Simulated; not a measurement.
# BeGeH (doublet): PBE, BLYP, r2SCAN, B97M-V, PBE0, B3LYP, wB97M-V, B2PLYP over vertical spin and charge gaps, def2-QZVPP, part 2 of 3

Gaussian basis; def2-QZVPP, all electrons in the functionals, frozen cores in the correlation of double hybrids and RPA. Earlier steps stand in the parts before.

### 14 B97M-V, charge 0, doublet

File in.yaml:

```yaml
crystal:
  periodic: [false, false, false]
  atoms:
    - {symbol: Ge, position_ang: [0.000000, 0.000000, 1.958676]}
    - {symbol: Be, position_ang: [0.000000, 0.000000, -0.306700]}
    - {symbol: H, position_ang: [0.000000, 0.000000, -1.651976]}
basis:
  gaussian: {orbitals: "def2-QZVPP.json"}
magnetization: {spin_polarized: true, initial_magnetization: 1}
hamiltonian: {xc: {name: B97M-V}}
```

On the command line:

```bash
> dft run in.yaml --threads 1 --pin off --events-out ev --progress --plain --max-ram 2393MiB
```

What it wrote, cut to the lines that bear on the results:

```text
Functional definition: B97M-V
  name "B97M-V"
  cite "Mardirossian & Head-Gordon, J. Chem. Phys. 142, 074111 (2015) doi:10.1063/1.4907719"
  cite "Becke, J. Chem. Phys. 107, 8554 (1997) doi:10.1063/1.475007"
  cite "Vydrov & Van Voorhis, J. Chem. Phys. 133, 244103 (2010) doi:10.1063/1.3521275"
  # Of w^i u^j: cxij and so on, Table III.
[...]
  gx(w, u) = cx00 + cx01*u + cx02*u^2 + (cx10 + cx11*u)*w
[...]
  gos(w, u) = cos00 + cos01*u + cos03*u^3 + cos10*w + cos32*w^3*u^2
[...]
      + integral(e_c_pw_mod_opposite_spin*gos(b97_w_opposite, b97_u_opposite)) + vv10(b, c)
731 factors; their error is unknown
[...]
mean field -56924.47168865 eV, -2091.9357497651 hartree, gradient 9.3e-6 eV, S^2 0.844595; 13 other end points of the search recorded, 0 dependent functions left out
reference -56924.47174724 eV, -2091.9357519182 hartree; 19, 18 occupied and 136, 137 virtual orbitals, 731 factors
Total energy: -56924.47174724 eV, -2091.9357519182 hartree
```

It took 75 s on 1 thread of Arm Neoverse V2, shared host; peak memory 0.4 GiB.

From the report: ⟨S²⟩ of the determinant 0.845 (pure doublet: 0.75).

### 15 B97M-V, charge 0, quartet

Edit in.yaml of step 14 so:

```diff
@@ -8,3 +8,3 @@
   gaussian: {orbitals: "def2-QZVPP.json"}
-magnetization: {spin_polarized: true, initial_magnetization: 1}
+magnetization: {spin_polarized: true, initial_magnetization: 3}
 hamiltonian: {xc: {name: B97M-V}}
```

Launched as before.

What it wrote, cut to the lines that bear on the results:

```text
Functional definition: B97M-V
  name "B97M-V"
  cite "Mardirossian & Head-Gordon, J. Chem. Phys. 142, 074111 (2015) doi:10.1063/1.4907719"
  cite "Becke, J. Chem. Phys. 107, 8554 (1997) doi:10.1063/1.475007"
  cite "Vydrov & Van Voorhis, J. Chem. Phys. 133, 244103 (2010) doi:10.1063/1.3521275"
  # Of w^i u^j: cxij and so on, Table III.
[...]
  gx(w, u) = cx00 + cx01*u + cx02*u^2 + (cx10 + cx11*u)*w
[...]
  gos(w, u) = cos00 + cos01*u + cos03*u^3 + cos10*w + cos32*w^3*u^2
[...]
      + integral(e_c_pw_mod_opposite_spin*gos(b97_w_opposite, b97_u_opposite)) + vv10(b, c)
731 factors; their error is unknown
[...]
mean field -56924.18877450 eV, -2091.9253528621 hartree, gradient 2.6e-5 eV, S^2 3.752865; 0 other end points of the search recorded, 0 dependent functions left out
reference -56924.18883599 eV, -2091.9253551216 hartree; 20, 17 occupied and 135, 138 virtual orbitals, 731 factors
Total energy: -56924.18883599 eV, -2091.9253551216 hartree
```

Run time: 9 s. Hardware: 1 thread of Arm Neoverse V2, shared host; peak memory 0.25 GiB.

From the report: ⟨S²⟩ of the determinant 3.753 (pure quartet: 3.75).

From charge 0, doublet: +6.5 kcal/mol.

### 16 B97M-V, charge 1, singlet

Edit in.yaml of step 15 so:

```diff
@@ -8,3 +8,4 @@
   gaussian: {orbitals: "def2-QZVPP.json"}
-magnetization: {spin_polarized: true, initial_magnetization: 3}
+total_charge: 1
+magnetization: {spin_polarized: true, initial_magnetization: 0}
 hamiltonian: {xc: {name: B97M-V}}
```

Launched as before.

What it wrote, cut to the lines that bear on the results:

```text
Functional definition: B97M-V
  name "B97M-V"
  cite "Mardirossian & Head-Gordon, J. Chem. Phys. 142, 074111 (2015) doi:10.1063/1.4907719"
  cite "Becke, J. Chem. Phys. 107, 8554 (1997) doi:10.1063/1.475007"
  cite "Vydrov & Van Voorhis, J. Chem. Phys. 133, 244103 (2010) doi:10.1063/1.3521275"
  # Of w^i u^j: cxij and so on, Table III.
[...]
  gx(w, u) = cx00 + cx01*u + cx02*u^2 + (cx10 + cx11*u)*w
[...]
  gos(w, u) = cos00 + cos01*u + cos03*u^3 + cos10*w + cos32*w^3*u^2
[...]
      + integral(e_c_pw_mod_opposite_spin*gos(b97_w_opposite, b97_u_opposite)) + vv10(b, c)
731 factors; their error is unknown
[...]
mean field -56916.63186172 eV, -2091.6476414393 hartree, gradient 1.7e-5 eV, S^2 0.156073; 14 other end points of the search recorded, 0 dependent functions left out
reference -56916.63192613 eV, -2091.6476438064 hartree; 18, 18 occupied and 137, 137 virtual orbitals, 731 factors
Total energy: -56916.63192613 eV, -2091.6476438064 hartree
```

It took 60 s on 1 thread of Arm Neoverse V2, shared host; peak memory 0.4 GiB.

From the report: ⟨S²⟩ of the determinant 0.156 (pure singlet: 0.00).

From charge 0, doublet: +180.8 kcal/mol.

### 17 B97M-V, charge 1, triplet

Edit in.yaml of step 16 so:

```diff
@@ -9,3 +9,3 @@
 total_charge: 1
-magnetization: {spin_polarized: true, initial_magnetization: 0}
+magnetization: {spin_polarized: true, initial_magnetization: 2}
 hamiltonian: {xc: {name: B97M-V}}
```

The command is unchanged.

What it wrote, cut to the lines that bear on the results:

```text
Functional definition: B97M-V
  name "B97M-V"
  cite "Mardirossian & Head-Gordon, J. Chem. Phys. 142, 074111 (2015) doi:10.1063/1.4907719"
  cite "Becke, J. Chem. Phys. 107, 8554 (1997) doi:10.1063/1.475007"
  cite "Vydrov & Van Voorhis, J. Chem. Phys. 133, 244103 (2010) doi:10.1063/1.3521275"
  # Of w^i u^j: cxij and so on, Table III.
[...]
  gx(w, u) = cx00 + cx01*u + cx02*u^2 + (cx10 + cx11*u)*w
[...]
  gos(w, u) = cos00 + cos01*u + cos03*u^3 + cos10*w + cos32*w^3*u^2
[...]
      + integral(e_c_pw_mod_opposite_spin*gos(b97_w_opposite, b97_u_opposite)) + vv10(b, c)
731 factors; their error is unknown
[...]
mean field -56916.10191318 eV, -2091.6281661899 hartree, gradient 4.0e-5 eV, S^2 2.002690; 6 other end points of the search recorded, 0 dependent functions left out
reference -56916.10197842 eV, -2091.6281685874 hartree; 19, 17 occupied and 136, 138 virtual orbitals, 731 factors
Total energy: -56916.10197842 eV, -2091.6281685874 hartree
```

Wall time 27 s (1 thread of Arm Neoverse V2, shared host); peak memory 0.36 GiB.

From the report: ⟨S²⟩ of the determinant 2.003 (pure triplet: 2.00).

From charge 0, doublet: +193.0 kcal/mol.

### 18 PBE0, charge 0, doublet

Edit in.yaml of step 17 so:

```diff
@@ -8,4 +8,4 @@
   gaussian: {orbitals: "def2-QZVPP.json"}
-total_charge: 1
-magnetization: {spin_polarized: true, initial_magnetization: 2}
-hamiltonian: {xc: {name: B97M-V}}
+magnetization: {spin_polarized: true, initial_magnetization: 1}
+hamiltonian: {xc: {name: PBE0}}
+output: {orbitals: {seedname: orbitals}}
```

Launched as before.

What it wrote, cut to the lines that bear on the results:

```text
Functional definition: PBE0
  name "PBE0"
  cite "Adamo & Barone, J. Chem. Phys. 110, 6158 (1999) doi:10.1063/1.478522"
  cite "Perdew, Burke & Ernzerhof, Phys. Rev. Lett. 77, 3865 (1996) doi:10.1103/PhysRevLett.77.3865"
  parent pbe
[...]
778 factors; their error is unknown
[...]
mean field -56926.66158525 eV, -2092.0162269809 hartree, gradient 1.6e-5 eV, S^2 1.042521; 7 other end points of the search recorded, 0 dependent functions left out
reference -56926.66161583 eV, -2092.0162281046 hartree; 19, 18 occupied and 136, 137 virtual orbitals, 778 factors
Total energy: -56926.66161583 eV, -2092.0162281046 hartree
```

Wall time 18 s (1 thread of Arm Neoverse V2, shared host); peak memory 0.38 GiB.

From the report: ⟨S²⟩ of the determinant 1.043 (pure doublet: 0.75).

### 19 PBE0, charge 0, quartet

Edit in.yaml of step 18 so:

```diff
@@ -8,3 +8,3 @@
   gaussian: {orbitals: "def2-QZVPP.json"}
-magnetization: {spin_polarized: true, initial_magnetization: 1}
+magnetization: {spin_polarized: true, initial_magnetization: 3}
 hamiltonian: {xc: {name: PBE0}}
```

Launched as before.

What it wrote, cut to the lines that bear on the results:

```text
Functional definition: PBE0
  name "PBE0"
  cite "Adamo & Barone, J. Chem. Phys. 110, 6158 (1999) doi:10.1063/1.478522"
  cite "Perdew, Burke & Ernzerhof, Phys. Rev. Lett. 77, 3865 (1996) doi:10.1103/PhysRevLett.77.3865"
  parent pbe
[...]
778 factors; their error is unknown
[...]
mean field -56926.47540494 eV, -2092.0093849806 hartree, gradient 5.2e-5 eV, S^2 3.751726; 0 other end points of the search recorded, 0 dependent functions left out
reference -56926.47543741 eV, -2092.0093861737 hartree; 20, 17 occupied and 135, 138 virtual orbitals, 778 factors
Total energy: -56926.47543741 eV, -2092.0093861737 hartree
```

It took 3.4 s on 1 thread of Arm Neoverse V2, shared host; peak memory 0.28 GiB.

From the report: ⟨S²⟩ of the determinant 3.752 (pure quartet: 3.75).

From charge 0, doublet: +4.3 kcal/mol.

### 20 PBE0, charge 1, singlet

Edit in.yaml of step 19 so:

```diff
@@ -8,3 +8,4 @@
   gaussian: {orbitals: "def2-QZVPP.json"}
-magnetization: {spin_polarized: true, initial_magnetization: 3}
+total_charge: 1
+magnetization: {spin_polarized: true, initial_magnetization: 0}
 hamiltonian: {xc: {name: PBE0}}
```

The command is unchanged.

What it wrote, cut to the lines that bear on the results:

```text
Functional definition: PBE0
  name "PBE0"
  cite "Adamo & Barone, J. Chem. Phys. 110, 6158 (1999) doi:10.1063/1.478522"
  cite "Perdew, Burke & Ernzerhof, Phys. Rev. Lett. 77, 3865 (1996) doi:10.1103/PhysRevLett.77.3865"
  parent pbe
[...]
778 factors; their error is unknown
[...]
mean field -56918.77881291 eV, -2091.7265404405 hartree, gradient 1.7e-5 eV, S^2 0.295299; 6 other end points of the search recorded, 0 dependent functions left out
reference -56918.77884623 eV, -2091.7265416649 hartree; 18, 18 occupied and 137, 137 virtual orbitals, 778 factors
Total energy: -56918.77884623 eV, -2091.7265416649 hartree
```

It took 15 s on 1 thread of Arm Neoverse V2, shared host; peak memory 0.38 GiB.

From the report: ⟨S²⟩ of the determinant 0.295 (pure singlet: 0.00).

From charge 0, doublet: +181.8 kcal/mol.

### 21 PBE0, charge 1, triplet

Edit in.yaml of step 20 so:

```diff
@@ -9,3 +9,3 @@
 total_charge: 1
-magnetization: {spin_polarized: true, initial_magnetization: 0}
+magnetization: {spin_polarized: true, initial_magnetization: 2}
 hamiltonian: {xc: {name: PBE0}}
```

Same command.

What it wrote, cut to the lines that bear on the results:

```text
Functional definition: PBE0
  name "PBE0"
  cite "Adamo & Barone, J. Chem. Phys. 110, 6158 (1999) doi:10.1063/1.478522"
  cite "Perdew, Burke & Ernzerhof, Phys. Rev. Lett. 77, 3865 (1996) doi:10.1103/PhysRevLett.77.3865"
  parent pbe
[...]
778 factors; their error is unknown
[...]
mean field -56918.31753957 eV, -2091.7095889580 hartree, gradient 3.5e-5 eV, S^2 2.004698; 0 other end points of the search recorded, 0 dependent functions left out
reference -56918.31757397 eV, -2091.7095902221 hartree; 19, 17 occupied and 136, 138 virtual orbitals, 778 factors
Total energy: -56918.31757397 eV, -2091.7095902221 hartree
```

Wall time 3.7 s (1 thread of Arm Neoverse V2, shared host); peak memory 0.28 GiB.

From the report: ⟨S²⟩ of the determinant 2.005 (pure triplet: 2.00).

From charge 0, doublet: +192.4 kcal/mol.

### 22 B3LYP, charge 0, doublet

Edit in.yaml of step 21 so:

```diff
@@ -8,5 +8,3 @@
   gaussian: {orbitals: "def2-QZVPP.json"}
-total_charge: 1
-magnetization: {spin_polarized: true, initial_magnetization: 2}
-hamiltonian: {xc: {name: PBE0}}
-output: {orbitals: {seedname: orbitals}}
+magnetization: {spin_polarized: true, initial_magnetization: 1}
+hamiltonian: {xc: {name: B3LYP}}
```

Launched as before.

What it wrote, cut to the lines that bear on the results:

```text
Functional definition: B3LYP
  name "B3LYP"
  cite "Stephens, Devlin, Chabalowski & Frisch, J. Phys. Chem. 98, 11623 (1994) doi:10.1021/j100096a001"
  cite "Becke, Phys. Rev. A 38, 3098 (1988) doi:10.1103/PhysRevA.38.3098"
  cite "Lee, Yang & Parr, Phys. Rev. B 37, 785 (1988) doi:10.1103/PhysRevB.37.785"
  cite "Vosko, Wilk & Nusair, Can. J. Phys. 58, 1200 (1980) doi:10.1139/p80-159"
[...]
778 factors; their error is unknown
[...]
mean field -56936.24938578 eV, -2092.3685721513 hartree, gradient 1.7e-6 eV, S^2 0.835307; 5 other end points of the search recorded, 0 dependent functions left out
reference -56936.24959534 eV, -2092.3685798525 hartree; 19, 18 occupied and 136, 137 virtual orbitals, 778 factors
Total energy: -56936.24959534 eV, -2092.3685798525 hartree
```

Run time: 21 s. Hardware: 1 thread of Arm Neoverse V2, shared host; peak memory 0.4 GiB.

From the report: ⟨S²⟩ of the determinant 0.835 (pure doublet: 0.75).

### 23 B3LYP, charge 0, quartet

Edit in.yaml of step 22 so:

```diff
@@ -8,3 +8,3 @@
   gaussian: {orbitals: "def2-QZVPP.json"}
-magnetization: {spin_polarized: true, initial_magnetization: 1}
+magnetization: {spin_polarized: true, initial_magnetization: 3}
 hamiltonian: {xc: {name: B3LYP}}
```

Same command.

What it wrote, cut to the lines that bear on the results:

```text
Functional definition: B3LYP
  name "B3LYP"
  cite "Stephens, Devlin, Chabalowski & Frisch, J. Phys. Chem. 98, 11623 (1994) doi:10.1021/j100096a001"
  cite "Becke, Phys. Rev. A 38, 3098 (1988) doi:10.1103/PhysRevA.38.3098"
  cite "Lee, Yang & Parr, Phys. Rev. B 37, 785 (1988) doi:10.1103/PhysRevB.37.785"
  cite "Vosko, Wilk & Nusair, Can. J. Phys. 58, 1200 (1980) doi:10.1139/p80-159"
[...]
778 factors; their error is unknown
[...]
mean field -56935.85569144 eV, -2092.3541041512 hartree, gradient 3.2e-5 eV, S^2 3.751162; 0 other end points of the search recorded, 0 dependent functions left out
reference -56935.85590082 eV, -2092.3541118458 hartree; 20, 17 occupied and 135, 138 virtual orbitals, 778 factors
Total energy: -56935.85590082 eV, -2092.3541118458 hartree
```

It took 3.7 s on 1 thread of Arm Neoverse V2, shared host; peak memory 0.28 GiB.

From the report: ⟨S²⟩ of the determinant 3.751 (pure quartet: 3.75).

From charge 0, doublet: +9.1 kcal/mol.

### 24 B3LYP, charge 1, singlet

Edit in.yaml of step 23 so:

```diff
@@ -8,3 +8,4 @@
   gaussian: {orbitals: "def2-QZVPP.json"}
-magnetization: {spin_polarized: true, initial_magnetization: 3}
+total_charge: 1
+magnetization: {spin_polarized: true, initial_magnetization: 0}
 hamiltonian: {xc: {name: B3LYP}}
```

Launched as before.

What it wrote, cut to the lines that bear on the results:

```text
Functional definition: B3LYP
  name "B3LYP"
  cite "Stephens, Devlin, Chabalowski & Frisch, J. Phys. Chem. 98, 11623 (1994) doi:10.1021/j100096a001"
  cite "Becke, Phys. Rev. A 38, 3098 (1988) doi:10.1103/PhysRevA.38.3098"
  cite "Lee, Yang & Parr, Phys. Rev. B 37, 785 (1988) doi:10.1103/PhysRevB.37.785"
  cite "Vosko, Wilk & Nusair, Can. J. Phys. 58, 1200 (1980) doi:10.1139/p80-159"
[...]
778 factors; their error is unknown
[...]
mean field -56928.41070336 eV, -2092.0805058856 hartree, gradient 9.7e-6 eV, S^2 0.152823; 7 other end points of the search recorded, 0 dependent functions left out
reference -56928.41093046 eV, -2092.0805142317 hartree; 18, 18 occupied and 137, 137 virtual orbitals, 778 factors
Total energy: -56928.41093046 eV, -2092.0805142317 hartree
```

It took 16 s on 1 thread of Arm Neoverse V2, shared host; peak memory 0.4 GiB.

From the report: ⟨S²⟩ of the determinant 0.153 (pure singlet: 0.00).

From charge 0, doublet: +180.8 kcal/mol.

### 25 B3LYP, charge 1, triplet

Edit in.yaml of step 24 so:

```diff
@@ -9,3 +9,3 @@
 total_charge: 1
-magnetization: {spin_polarized: true, initial_magnetization: 0}
+magnetization: {spin_polarized: true, initial_magnetization: 2}
 hamiltonian: {xc: {name: B3LYP}}
```

Launched as before.

What it wrote, cut to the lines that bear on the results:

```text
Functional definition: B3LYP
  name "B3LYP"
  cite "Stephens, Devlin, Chabalowski & Frisch, J. Phys. Chem. 98, 11623 (1994) doi:10.1021/j100096a001"
  cite "Becke, Phys. Rev. A 38, 3098 (1988) doi:10.1103/PhysRevA.38.3098"
  cite "Lee, Yang & Parr, Phys. Rev. B 37, 785 (1988) doi:10.1103/PhysRevB.37.785"
  cite "Vosko, Wilk & Nusair, Can. J. Phys. 58, 1200 (1980) doi:10.1139/p80-159"
[...]
778 factors; their error is unknown
[...]
mean field -56927.82307024 eV, -2092.0589107668 hartree, gradient 2.9e-5 eV, S^2 2.003692; 1 other end points of the search recorded, 0 dependent functions left out
reference -56927.82329118 eV, -2092.0589188862 hartree; 19, 17 occupied and 136, 138 virtual orbitals, 778 factors
Total energy: -56927.82329118 eV, -2092.0589188862 hartree
```

Run time: 5.5 s. Hardware: 1 thread of Arm Neoverse V2, shared host; peak memory 0.28 GiB.

From the report: ⟨S²⟩ of the determinant 2.004 (pure triplet: 2.00).

From charge 0, doublet: +194.3 kcal/mol.

[end of part 2 of 3]
